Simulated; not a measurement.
# Hf5F3: one candidate of a structure search

Aim: relax a trial structure of Hf5F3 and see where it ends.

Method: DFT PBE, scalar-relativistic, plane waves, PAW.

### Step 1. Starting point

Symmetry: Im-3m, No. 229, cubic system. Conventional cell: a = 6.358 Å, b = 6.358 Å, c = 6.358 Å, α = 90.00°, β = 90.00°, γ = 90.00°. Around Hf (site symmetry m-3m) lie 8 Hf at 2.75 Å. Hf (site symmetry -3m) has 2 Hf at 2.75 Å and 6 F at 2.75 Å as nearest neighbours. F (site symmetry 4/mmm) is surrounded by 8 Hf at 2.75 Å.

As a file:

```
CELL_PARAMETERS angstrom
-3.17898 3.17898 3.17898
3.17898 -3.17898 3.17898
3.17898 3.17898 -3.17898
ATOMIC_POSITIONS crystal
Hf 0.00000 0.00000 0.00000
Hf 0.00000 0.00000 0.50000
Hf 0.00000 0.50000 0.00000
Hf 0.50000 0.00000 0.00000
Hf 0.50000 0.50000 0.50000
F 0.00000 0.50000 0.50000
F 0.50000 0.50000 0.00000
F 0.50000 0.00000 0.50000
```

Recipe of the guess: species swapped into a database cell of Fe5Co3 (Im-3m, No. 229), with Hf on the Fe sites and F on the Co sites. The dimensions are guesses.

### Step 2. The guess as it stands, on a coarse mesh

The input, input.yaml:

```yaml
crystal:
  lattice:
    - [-3.17898327, 3.17898327, 3.17898327]
    - [3.17898327, -3.17898327, 3.17898327]
    - [3.17898327, 3.17898327, -3.17898327]
  atoms:
    - { symbol: Hf, position: [0.0, 0.0, 0.0] }
    - { symbol: Hf, position: [0.0, 0.0, 0.5] }
    - { symbol: Hf, position: [0.0, 0.5, 0.0] }
    - { symbol: Hf, position: [0.5, 0.0, 0.0] }
    - { symbol: Hf, position: [0.5, 0.5, 0.5] }
    - { symbol: F, position: [0.0, 0.5, 0.5] }
    - { symbol: F, position: [0.5, 0.5, 0.0] }
    - { symbol: F, position: [0.5, 0.0, 0.5] }
basis:
  ecutwfc: 420
kpoints:
  mp_grid: { grid: [4, 4, 4] }
hamiltonian:
  xc: pbe
scf:
  occupations: { method: gaussian, width: 0.1 }
  lower_state_search: "off"
output:
  forces: true
  stress: true
  eigenvalues: true
```

The run is started by

```
$ dft run input.yaml --threads 1 --pin off --max-ram 2048MiB --backend cpu --events-out ev --progress --plain --runs-dir out
```

The log of the run, shortened:

```text
Warning: RAYON_NUM_THREADS=1 ignored (pool sized by the plan → 1); use --threads N
[...]
Pseudopotentials: kind: paw
Pseudopotential: Hf, paw, valence charge 26, recommended cutoff 420 eV (normal), Hf.paw
Pseudopotential: F, paw, valence charge 7, recommended cutoff 420 eV (normal), F.paw
Functional definition: PBE
[...]
Crystal: 8 atoms, lattice volume = 128.506 Å³
Basis set: ecut = 420 eV, 2491 PW (Γ), exchange–correlation on 80×80×80 points (8 copies of the dense FFT grid, shifted against one another)
Bands: 91, of which v1, the nominal top of the filled ones, is band 76 counted from 1 (75 counted from 0)
Symmetry: 48 space group operations
Space group: Im-3m (ITA 229), of the structure as read, at distance tolerance 5.0e-5 Å
[...]
Entropy (-TS):   -0.018796 eV (-2.350 meV/atom)
Fermi energy:    19.310971 eV
[...]
--- Forces (eV/Å), atoms counted from 1 ---
  atom   1  Hf    -0.00000000     0.00000000     0.00000000
  atom   2  Hf     0.00000000    -0.00000000    -0.00000000
  atom   3  Hf     0.00000000    -0.00000000     0.00000000
  atom   4  Hf     0.00000000    -0.00000000     0.00000000
  atom   5  Hf     0.00000000     0.00000000     0.00000000
  atom   6  F      0.00000000    -0.00000000    -0.00000000
  atom   7  F      0.00000000     0.00000000     0.00000000
  atom   8  F      0.00000000     0.00000000     0.00000000
[...]
--- Stress (GPa, compression-positive) ---
       13.134079       0.000000      -0.000000
       -0.000000      13.134079      -0.000000
       -0.000000      -0.000000      13.134079
  P = ⅓ Tr σ = 13.1341 GPa (131.341 kbar)
--- Band table (eV; the first three rows and the last of 8) ---
[...]
```

Wall time 5.3 s (1 thread of Intel Xeon Platinum 8488C (Sapphire Rapids), shared host); peak memory 0.48 GiB.

The probe gives pressure 13.1 GPa, largest force 0.00 eV/Å, gap on this mesh none (metal). A guess like this is first relaxed loosely on the coarse mesh.

(Continued in part 2 of 3.)
